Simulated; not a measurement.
# HfO2: field gradients as cell or settings change, part 2 of 4

Aim: follow the field gradients at the nuclei of HfO2 through further changes. The cell is a structure deposited in the COD. Planned: ions relaxed at fixed cell; a check of preconditioner with grid with lower_state_search; functional r2SCAN at the relaxed positions; a check of xc.

DFT, PBE, plane-wave PAW, default files, scalar-relativistic, frozen cores, as far as a step names no other. Earlier steps stand in the parts before.

## 3. A check on settings: scf.mixing.preconditioner = kerker_dos, kpoints.mp_grid.grid = [3, 2, 3], scf.lower_state_search = light

input.yaml

```yaml
crystal:
  lattice:
    - [5.0598, 0.0, 0.0]
    - [0.0, 10.0172, 0.0]
    - [0.0, 0.0, 5.2276]
  atoms:
    - { symbol: Hf, position: [0.7466, 0.8841, 0.9656] }
    - { symbol: Hf, position: [0.2466, 0.6159, 0.0344] }
    - { symbol: Hf, position: [0.2534, 0.3841, 0.5344] }
    - { symbol: Hf, position: [0.7534, 0.1159, 0.4656] }
    - { symbol: Hf, position: [0.2534, 0.1159, 0.0344] }
    - { symbol: Hf, position: [0.7534, 0.3841, 0.9656] }
    - { symbol: Hf, position: [0.7466, 0.6159, 0.4656] }
    - { symbol: Hf, position: [0.2466, 0.8841, 0.5344] }
    - { symbol: O, position: [0.862, 0.796, 0.62] }
    - { symbol: O, position: [0.362, 0.704, 0.38] }
    - { symbol: O, position: [0.138, 0.296, 0.88] }
    - { symbol: O, position: [0.638, 0.204, 0.12] }
    - { symbol: O, position: [0.138, 0.204, 0.38] }
    - { symbol: O, position: [0.638, 0.296, 0.62] }
    - { symbol: O, position: [0.862, 0.704, 0.12] }
    - { symbol: O, position: [0.362, 0.796, 0.88] }
    - { symbol: O, position: [0.51, 0.977, 0.25] }
    - { symbol: O, position: [0.01, 0.523, 0.75] }
    - { symbol: O, position: [0.49, 0.477, 0.25] }
    - { symbol: O, position: [0.99, 0.023, 0.75] }
    - { symbol: O, position: [0.49, 0.023, 0.75] }
    - { symbol: O, position: [0.99, 0.477, 0.25] }
    - { symbol: O, position: [0.51, 0.523, 0.75] }
    - { symbol: O, position: [0.01, 0.977, 0.25] }
kpoints:
  mp_grid: { grid: [3, 2, 3] }
scf:
  occupations: { method: fermi_dirac, width: 0.02 }
  mixing: { preconditioner: kerker_dos }
  lower_state_search: light
hamiltonian:
  xc: pbe
  pseudopotentials: { kind: paw, frozen_core: stored }
output:
  forces: true
  stress: true
  populations: true
  efg: { quadrupole_moments_barn: { Hf: 3.365, O: -0.02558 } }
```

The run is started by

```
dft run input.yaml --threads 4 --pin off --max-ram 8192MiB --backend cpu --events-out ev --progress --plain --runs-dir out
```

The program printed:

```text
Warning: RAYON_NUM_THREADS=4 ignored (pool sized by the plan → 4); use --threads N
Hf: output.efg is read without spin–orbit coupling, which moves field gradients at and beside such atoms by some per cent and up to a factor of two; PAW files take it under magnetization.noncollinear and magnetization.spin_orbit
[... 9 set-up lines as earlier in the session ...]
Crystal: 24 atoms, lattice volume = 264.961 Å³
Basis set: ecut = 420 eV, 5213 PW (Γ), exchange–correlation on 72×144×72 points (8 copies of the dense FFT grid, shifted against one another)
Bands: 183, of which v1, the nominal top of the filled ones, is band 152 counted from 1 (151 counted from 0)
[... 2 set-up lines as earlier in the session ...]
k-points: 8 of 18
[... 8 set-up lines as earlier in the session ...]
SCF iter   1: F=—  HF=-134892.261009 eV  |F-HF|=—  |Δ(HF+E_count)|=         —  Δρ=3.17e-3  dr2=1.72e-2  ethr=1.77e-3  ⟨swp⟩=5.6  Hψ=4433  notcnv=0  defer=95
SCF iter   2: F=—  HF=-134892.265000 eV  |F-HF|=—  |Δ(HF+E_count)|=   3.99e-3  Δρ=2.48e-3  dr2=1.18e-2  ethr=5.65e-6  ⟨swp⟩=2.0  Hψ=2741  notcnv=0  defer=186
SCF iter   3: F=—  HF=-134892.263516 eV  |F-HF|=—  |Δ(HF+E_count)|=   1.48e-3  Δρ=1.02e-3  dr2=1.22e-3  ethr=3.87e-6  ⟨swp⟩=2.0  Hψ=2285  notcnv=0  defer=186
SCF iter   4: F=—  HF=-134892.264347 eV  |F-HF|=—  |Δ(HF+E_count)|=   8.31e-4  Δρ=3.30e-4  dr2=9.27e-5  ethr=4.02e-7  ⟨swp⟩=2.0  Hψ=2189  notcnv=0  defer=186
SCF iter   5: F=—  HF=-134892.264885 eV  |F-HF|=—  |Δ(HF+E_count)|=   5.38e-4  Δρ=9.27e-5  dr2=1.21e-5  ethr=3.05e-8  ⟨swp⟩=2.1  Hψ=2493  notcnv=0  defer=186
SCF iter   6: F=—  HF=-134892.264893 eV  |F-HF|=—  |Δ(HF+E_count)|=   7.53e-6  Δρ=3.42e-5  dr2=1.05e-6  ethr=3.97e-9  ⟨swp⟩=2.0  Hψ=2268  notcnv=0  defer=186
SCF iter   7: F=-134892.264895 eV  HF=-134892.264895 eV  |F-HF|=1.93e-7  |Δ(HF+E_count)|=   1.78e-6  Δρ=9.76e-6  dr2=8.49e-8  ethr=3.29e-11  ⟨swp⟩=10.2  Hψ=7320  notcnv=0
SCF 1 converged in 7 iterations: F = -134892.264895 eV  dr2 = 8.49e-8
SCF converged after 7 iterations
Free energy (F): -134892.264895 eV
Harris-Foulkes:  -134892.264895 eV  (|F-HF|=1.93e-7)
Internal energy: -134892.264895 eV  (E = F + TS)
E sigma→0 (E₀):  -134892.264895 eV
Fermi energy:    17.114082 eV
--- Per-component energies (eV) ---
  E_band       = 301.920030
  E_kinetic    = 6182.690561
  E_local      = -46759.748900  (includes V_loc(G=0)·N_el)
  E_nonlocal   = -9175.149705
  E_hartree    = 21434.088127
  E_xc         = -3584.442535
  E_vxc        = -3641.425814  (∫ρ·V_xc dr)
  E_paw        = -57948.092575  (= ΣΔE_a)
  E_vpaw       = 10827.334957  (= ΣTr[D̂ρ^β])
  E_aug_tail   = 0.039597  (compensation charges beyond the density's cutoff)
  E_ewald      = -45041.649464
  E_smearing   = -0.000000  (= −TS)
  E_closure    = 0.000000  (closes the sum)
  Σ components = -134892.264895   (vs F -134892.264895, Δ=0.00e0)
--- Forces (eV/Å), atoms counted from 1 ---
  atom   1  Hf     0.12190240     0.16658693     0.12937848
  atom   2  Hf     0.12190240    -0.16658693    -0.12937848
  atom   3  Hf    -0.12190240     0.16658693    -0.12937848
  atom   4  Hf    -0.12190240    -0.16658693     0.12937848
  atom   5  Hf    -0.12190240    -0.16658693    -0.12937848
  atom   6  Hf    -0.12190240     0.16658693     0.12937848
  atom   7  Hf     0.12190240    -0.16658693     0.12937848
  atom   8  Hf     0.12190240     0.16658693    -0.12937848
  atom   9  O      0.00369063    -0.70107688    -0.19792181
  atom  10  O      0.00369063     0.70107688     0.19792181
  atom  11  O     -0.00369063    -0.70107688     0.19792181
  atom  12  O     -0.00369063     0.70107688    -0.19792181
  atom  13  O     -0.00369063     0.70107688     0.19792181
  atom  14  O     -0.00369063    -0.70107688    -0.19792181
  atom  15  O      0.00369063     0.70107688    -0.19792181
  atom  16  O      0.00369063    -0.70107688     0.19792181
  atom  17  O     -0.42496808    -0.25124628     1.22923714
  atom  18  O     -0.42496808     0.25124628    -1.22923714
  atom  19  O      0.42496808    -0.25124628    -1.22923714
  atom  20  O      0.42496808     0.25124628     1.22923714
  atom  21  O      0.42496808     0.25124628    -1.22923714
  atom  22  O      0.42496808    -0.25124628     1.22923714
  atom  23  O     -0.42496808     0.25124628     1.22923714
  atom  24  O     -0.42496808    -0.25124628    -1.22923714
  max |Σ_I F_I| component: 4.44e-16 eV/Å
--- Stress (GPa, compression-positive) ---
        3.745422       0.000000       0.000000
        0.000000       6.293494       0.000000
        0.000000       0.000000       5.706339
  P = ⅓ Tr σ = 5.2484 GPa (52.484 kbar)
--- PAW observables at the nuclei: V_zz in 10²¹ V/m², potentials from the cell's mean, atoms counted from 1 ---
  atom   1  Hf V_zz =   +13.992696   η = 0.4657   by run symmetry: allowed   C_q = +1138.5204 MHz
            electrostatic potential = -14180.375323 V   contact ρ = none
  atom   2  Hf V_zz =   +13.992696   η = 0.4657   by run symmetry: allowed   C_q = +1138.5204 MHz
            electrostatic potential = -14180.375323 V   contact ρ = none
  atom   3  Hf V_zz =   +13.992696   η = 0.4657   by run symmetry: allowed   C_q = +1138.5204 MHz
            electrostatic potential = -14180.375323 V   contact ρ = none
  atom   4  Hf V_zz =   +13.992696   η = 0.4657   by run symmetry: allowed   C_q = +1138.5204 MHz
            electrostatic potential = -14180.375323 V   contact ρ = none
  atom   5  Hf V_zz =   +13.992696   η = 0.4657   by run symmetry: allowed   C_q = +1138.5204 MHz
            electrostatic potential = -14180.375323 V   contact ρ = none
  atom   6  Hf V_zz =   +13.992696   η = 0.4657   by run symmetry: allowed   C_q = +1138.5204 MHz
            electrostatic potential = -14180.375323 V   contact ρ = none
  atom   7  Hf V_zz =   +13.992696   η = 0.4657   by run symmetry: allowed   C_q = +1138.5204 MHz
            electrostatic potential = -14180.375323 V   contact ρ = none
  atom   8  Hf V_zz =   +13.992696   η = 0.4657   by run symmetry: allowed   C_q = +1138.5204 MHz
            electrostatic potential = -14180.375323 V   contact ρ = none
  atom   9  O  V_zz =    -3.008803   η = 0.7918   by run symmetry: allowed   C_q = +1.8610 MHz
            electrostatic potential = -631.406806 V   contact ρ = none
  atom  10  O  V_zz =    -3.008803   η = 0.7918   by run symmetry: allowed   C_q = +1.8610 MHz
            electrostatic potential = -631.406806 V   contact ρ = none
  atom  11  O  V_zz =    -3.008803   η = 0.7918   by run symmetry: allowed   C_q = +1.8610 MHz
            electrostatic potential = -631.406806 V   contact ρ = none
  atom  12  O  V_zz =    -3.008803   η = 0.7918   by run symmetry: allowed   C_q = +1.8610 MHz
            electrostatic potential = -631.406806 V   contact ρ = none
  atom  13  O  V_zz =    -3.008803   η = 0.7918   by run symmetry: allowed   C_q = +1.8610 MHz
            electrostatic potential = -631.406806 V   contact ρ = none
  atom  14  O  V_zz =    -3.008803   η = 0.7918   by run symmetry: allowed   C_q = +1.8610 MHz
            electrostatic potential = -631.406806 V   contact ρ = none
  atom  15  O  V_zz =    -3.008803   η = 0.7918   by run symmetry: allowed   C_q = +1.8610 MHz
            electrostatic potential = -631.406806 V   contact ρ = none
  atom  16  O  V_zz =    -3.008803   η = 0.7918   by run symmetry: allowed   C_q = +1.8610 MHz
            electrostatic potential = -631.406806 V   contact ρ = none
  atom  17  O  V_zz =    -1.692482   η = 0.7394   by run symmetry: allowed   C_q = +1.0468 MHz
            electrostatic potential = -631.086571 V   contact ρ = none
  atom  18  O  V_zz =    -1.692482   η = 0.7394   by run symmetry: allowed   C_q = +1.0468 MHz
            electrostatic potential = -631.086571 V   contact ρ = none
  atom  19  O  V_zz =    -1.692482   η = 0.7394   by run symmetry: allowed   C_q = +1.0468 MHz
            electrostatic potential = -631.086571 V   contact ρ = none
  atom  20  O  V_zz =    -1.692482   η = 0.7394   by run symmetry: allowed   C_q = +1.0468 MHz
            electrostatic potential = -631.086571 V   contact ρ = none
  atom  21  O  V_zz =    -1.692482   η = 0.7394   by run symmetry: allowed   C_q = +1.0468 MHz
            electrostatic potential = -631.086571 V   contact ρ = none
  atom  22  O  V_zz =    -1.692482   η = 0.7394   by run symmetry: allowed   C_q = +1.0468 MHz
            electrostatic potential = -631.086571 V   contact ρ = none
  atom  23  O  V_zz =    -1.692482   η = 0.7394   by run symmetry: allowed   C_q = +1.0468 MHz
            electrostatic potential = -631.086571 V   contact ρ = none
  atom  24  O  V_zz =    -1.692482   η = 0.7394   by run symmetry: allowed   C_q = +1.0468 MHz
            electrostatic potential = -631.086571 V   contact ρ = none
--- Band table (eV; the first three rows and the last of 8) ---
  k-point 0: bands = ["-45.3117", "-45.3062", "-45.2971", "-45.2916", "-45.2910", "-45.2908", "-45.2898", "-45.2896", "-14.3863", "-14.3559", "-14.3517", "-14.3026", "-14.2572", "-14.1882", "-14.1535", "-14.1155", "-14.0968", "-14.0818", "-14.0563", "-14.0462", "-14.0413", "-14.0254", "-14.0203", "-14.0195", "-14.0108", "-13.9911", "-13.9697", "-13.9499", "-13.9315", "-13.9014", "-13.8952", "-13.8821", "-3.1166", "-2.4994", "-1.7318", "-1.6087", "-1.5459", "-1.5283", "-1.4659", "-1.4286", "-1.3754", "-1.0621", "-1.0345", "-1.0270", "-0.9142", "-0.9061", "-0.8429", "-0.7227", "4.7995", "4.8082", "4.8126", "4.8129", "4.8155", "4.8173", "4.8178", "4.8191", "4.8220", "4.8221", "4.8238", "4.8253", "4.8277", "4.8286", "4.8297", "4.8299", "4.8317", "4.8329", "4.8329", "4.8335", "4.8336", "4.8351", "4.8354", "4.8371", "4.8373", "4.8380", "4.8397", "4.8411", "4.8421", "4.8441", "4.8450", "4.8452", "4.8454", "4.8480", "4.8503", "4.8518", "4.8542", "4.8542", "4.8560", "4.8568", "4.8609", "4.8609", "4.8616", "4.8640", "4.8645", "4.8684", "4.8737", "4.8757", "4.8763", "4.8919", "4.8957", "4.8993", "4.9060", "4.9132", "4.9258", "4.9727", "9.6754", "9.7316", "9.7658", "9.7926", "9.8886", "10.4035", "10.4699", "10.5282", "10.6974", "10.8652", "11.1157", "11.1935", "11.3186", "11.5366", "11.6984", "11.7500", "11.7987", "11.9121", "11.9488", "12.1804", "12.1912", "12.7039", "12.8416", "12.8879", "12.9647", "13.0095", "13.1108", "13.1192", "13.1667", "13.1735", "13.3708", "13.5945", "13.7073", "13.7744", "13.8942", "14.0619", "14.1127", "14.1596", "14.3441", "14.3480", "14.3665", "14.5163", "14.7352", "14.7364", "14.8305", "14.8782", "14.9098", "14.9183", "19.6044", "19.8945", "20.2248", "20.2693", "20.3544", "20.3735", "20.4723", "20.6064", "20.8158", "20.8480", "20.8666", "20.9553", "21.1439", "21.4254", "21.4809", "21.4842", "21.7422", "21.7758", "22.0013", "22.3427", "22.3715", "22.4300", "22.4423", "22.5340", "22.5518", "22.8478", "23.0332", "23.3753", "23.5210", "23.5257", "23.5318"]
  k-point 1: bands = ["-45.3073", "-45.3035", "-45.2987", "-45.2981", "-45.2912", "-45.2905", "-45.2893", "-45.2891", "-14.3439", "-14.2825", "-14.2643", "-14.2621", "-14.2466", "-14.2434", "-14.1729", "-14.1634", "-14.1551", "-14.1374", "-14.1109", "-14.0544", "-14.0302", "-14.0264", "-13.9980", "-13.9899", "-13.9897", "-13.9827", "-13.9701", "-13.9605", "-13.9282", "-13.9244", "-13.9167", "-13.9092", "-2.6773", "-2.3136", "-1.8736", "-1.8374", "-1.4401", "-1.4313", "-1.4223", "-1.4122", "-1.3789", "-1.1830", "-1.0852", "-1.0539", "-0.9793", "-0.9677", "-0.9074", "-0.8951", "4.8059", "4.8060", "4.8088", "4.8118", "4.8122", "4.8150", "4.8178", "4.8184", "4.8188", "4.8221", "4.8227", "4.8231", "4.8257", "4.8262", "4.8267", "4.8277", "4.8306", "4.8311", "4.8317", "4.8322", "4.8335", "4.8355", "4.8371", "4.8393", "4.8402", "4.8411", "4.8421", "4.8436", "4.8449", "4.8455", "4.8459", "4.8467", "4.8474", "4.8475", "4.8487", "4.8514", "4.8525", "4.8537", "4.8543", "4.8579", "4.8598", "4.8602", "4.8637", "4.8666", "4.8699", "4.8708", "4.8764", "4.8773", "4.8896", "4.8904", "4.8911", "4.8917", "4.9008", "4.9059", "4.9240", "4.9409", "9.8998", "9.9774", "10.0540", "10.1685", "10.2417", "10.4292", "10.6785", "10.7377", "10.9730", "11.0074", "11.0813", "11.1565", "11.2774", "11.2808", "11.4381", "11.4979", "11.8406", "11.8648", "12.0274", "12.3619", "12.4504", "12.4586", "12.5553", "12.6256", "12.6332", "12.8000", "12.9659", "13.0825", "13.1603", "13.2801", "13.2953", "13.3686", "13.5905", "13.6562", "13.7098", "13.9332", "14.0657", "14.1399", "14.2729", "14.3026", "14.3784", "14.5227", "14.5617", "14.5804", "14.6686", "14.6802", "14.7551", "14.8360", "19.7150", "20.0863", "20.1628", "20.2844", "20.3289", "20.4174", "20.4329", "20.4468", "20.6171", "20.7129", "20.7995", "20.9418", "21.1294", "21.2812", "21.4869", "21.5563", "21.7089", "21.7831", "21.8024", "22.2071", "22.3283", "22.4810", "22.7564", "22.8466", "23.2340", "23.2828", "23.3136", "23.4069", "23.5052", "23.7288", "23.7780"]
  k-point 2: bands = ["-45.3095", "-45.3095", "-45.2939", "-45.2939", "-45.2909", "-45.2909", "-45.2897", "-45.2897", "-14.3517", "-14.3517", "-14.3169", "-14.3169", "-14.2960", "-14.2960", "-14.1099", "-14.1099", "-14.0506", "-14.0506", "-14.0447", "-14.0447", "-14.0334", "-14.0334", "-14.0286", "-14.0286", "-13.9969", "-13.9969", "-13.9709", "-13.9709", "-13.9146", "-13.9146", "-13.9011", "-13.9011", "-2.8715", "-2.8715", "-1.6642", "-1.6642", "-1.5016", "-1.5016", "-1.4019", "-1.4019", "-1.1663", "-1.1663", "-1.0612", "-1.0612", "-0.9180", "-0.9180", "-0.8213", "-0.8213", "4.8027", "4.8027", "4.8147", "4.8147", "4.8165", "4.8165", "4.8199", "4.8199", "4.8215", "4.8215", "4.8238", "4.8238", "4.8254", "4.8254", "4.8291", "4.8291", "4.8304", "4.8304", "4.8342", "4.8342", "4.8346", "4.8346", "4.8360", "4.8360", "4.8398", "4.8398", "4.8401", "4.8401", "4.8407", "4.8407", "4.8465", "4.8465", "4.8492", "4.8492", "4.8526", "4.8526", "4.8548", "4.8548", "4.8572", "4.8572", "4.8604", "4.8604", "4.8631", "4.8631", "4.8663", "4.8663", "4.8774", "4.8774", "4.8783", "4.8783", "4.8899", "4.8899", "4.9146", "4.9146", "4.9513", "4.9513", "9.7571", "9.7571", "9.8834", "9.8834", "10.0900", "10.0900", "10.6234", "10.6234", "10.6710", "10.6710", "10.7227", "10.7227", "11.4125", "11.4125", "11.7412", "11.7412", "11.9691", "11.9691", "12.3193", "12.3193", "12.3967", "12.3967", "12.6559", "12.6559", "13.1489", "13.1489", "13.1667", "13.1667", "13.3375", "13.3375", "13.5588", "13.5588", "13.7672", "13.7672", "13.9781", "13.9781", "14.0989", "14.0989", "14.3341", "14.3341", "14.3728", "14.3728", "14.6253", "14.6253", "14.8113", "14.8113", "14.8738", "14.8738", "19.8229", "19.8229", "19.8867", "19.8867", "20.4372", "20.4372", "20.4676", "20.4676", "21.1455", "21.1455", "21.2617", "21.2617", "21.2918", "21.2918", "21.4440", "21.4440", "21.5627", "21.5627", "22.0863", "22.0863", "22.4720", "22.4720", "22.5371", "22.5371", "22.7100", "22.7100", "23.2847", "23.2847", "23.3741", "23.3741", "23.7490"]
  k-point 7: bands = ["-45.3018", "-45.3018", "-45.2962", "-45.2962", "-45.2938", "-45.2938", "-45.2922", "-45.2922", "-14.3311", "-14.3311", "-14.3124", "-14.3124", "-14.2870", "-14.2870", "-14.2235", "-14.2235", "-14.0873", "-14.0873", "-14.0329", "-14.0329", "-14.0198", "-14.0198", "-13.9841", "-13.9841", "-13.9627", "-13.9627", "-13.9498", "-13.9498", "-13.9272", "-13.9272", "-13.9170", "-13.9170", "-2.2792", "-2.2792", "-1.8293", "-1.8293", "-1.7234", "-1.7234", "-1.6343", "-1.6343", "-1.0894", "-1.0894", "-1.0216", "-1.0216", "-0.9602", "-0.9602", "-0.8868", "-0.8868", "4.8078", "4.8078", "4.8107", "4.8107", "4.8130", "4.8130", "4.8151", "4.8151", "4.8191", "4.8191", "4.8231", "4.8231", "4.8269", "4.8269", "4.8291", "4.8291", "4.8319", "4.8319", "4.8332", "4.8332", "4.8363", "4.8363", "4.8390", "4.8390", "4.8400", "4.8400", "4.8420", "4.8420", "4.8436", "4.8436", "4.8473", "4.8473", "4.8511", "4.8511", "4.8523", "4.8523", "4.8538", "4.8538", "4.8562", "4.8562", "4.8603", "4.8603", "4.8643", "4.8643", "4.8673", "4.8673", "4.8746", "4.8746", "4.8866", "4.8866", "4.8911", "4.8911", "4.9011", "4.9011", "4.9164", "4.9164", "10.2875", "10.2875", "10.4602", "10.4602", "10.6283", "10.6283", "10.8300", "10.8300", "10.9382", "10.9382", "11.1379", "11.1379", "11.1987", "11.1987", "11.6370", "11.6370", "11.8725", "11.8725", "12.0283", "12.0283", "12.1608", "12.1608", "12.5280", "12.5280", "12.9166", "12.9166", "13.0108", "13.0108", "13.2372", "13.2372", "13.3533", "13.3533", "13.4518", "13.4518", "13.6428", "13.6428", "13.7856", "13.7856", "13.9957", "13.9957", "14.2514", "14.2514", "14.4407", "14.4407", "14.4741", "14.4741", "14.6437", "14.6437", "19.6896", "19.6896", "20.0415", "20.0415", "20.2642", "20.2642", "20.4597", "20.4597", "20.7921", "20.7921", "20.9828", "20.9828", "21.2644", "21.2644", "21.4468", "21.4468", "21.7967", "21.7967", "22.1044", "22.1044", "22.3552", "22.3552", "22.7213", "22.7213", "23.2161", "23.2161", "23.3719", "23.3719", "23.6056", "23.6056", "23.8928"]
--- Löwdin populations: 24 sites ---
  site symbol       q [e]
     0     Hf     24.5713
     1     Hf     24.5713
     2     Hf     24.5713
     3     Hf     24.5713
     4     Hf     24.5713
     5     Hf     24.5713
     6     Hf     24.5713
     7     Hf     24.5713
     8      O      6.6730
     9      O      6.6730
    10      O      6.6730
    11      O      6.6730
    12      O      6.6730
    13      O      6.6730
    14      O      6.6730
    15      O      6.6730
    16      O      6.6614
    17      O      6.6614
    18      O      6.6614
    19      O      6.6614
    20      O      6.6614
    21      O      6.6614
    22      O      6.6614
    23      O      6.6614
  spilling = 0.002484 (of n_electrons = 304.000000)
```

Wall time 3.8 s (4 threads of AMD EPYC 9R45 (Zen 5), shared host); peak memory 1.4 GiB.

The run ends with gap on the mesh 4.38 eV, largest force 1.325 eV/Å, pressure 5.2 GPa.

What changed since step 1 (V_zz in 10²¹ V/m²):

```csv
site,atoms,"V_zz, PBE, rigid cores","V_zz, new settings","η, PBE, rigid cores","η, new settings"
Hf,"1, 2, 3, …",13.99,13.99,0.47,0.47
O9,"9, 10, 11, …",-3.01,-3.01,0.79,0.79
O17,"17, 18, 19, …",-1.69,-1.69,0.74,0.74
```

The sizes of the gradients above 0.15 moved by 0.0 % in the median, 0.3 % at the site that moves most (small gradients counted from 0.15; O17, -1.687 to -1.692). The free energy moved by +0.1 meV/atom. These settings are under the usual standard, though here the error is small.

(Continued in part 3 of 4.)
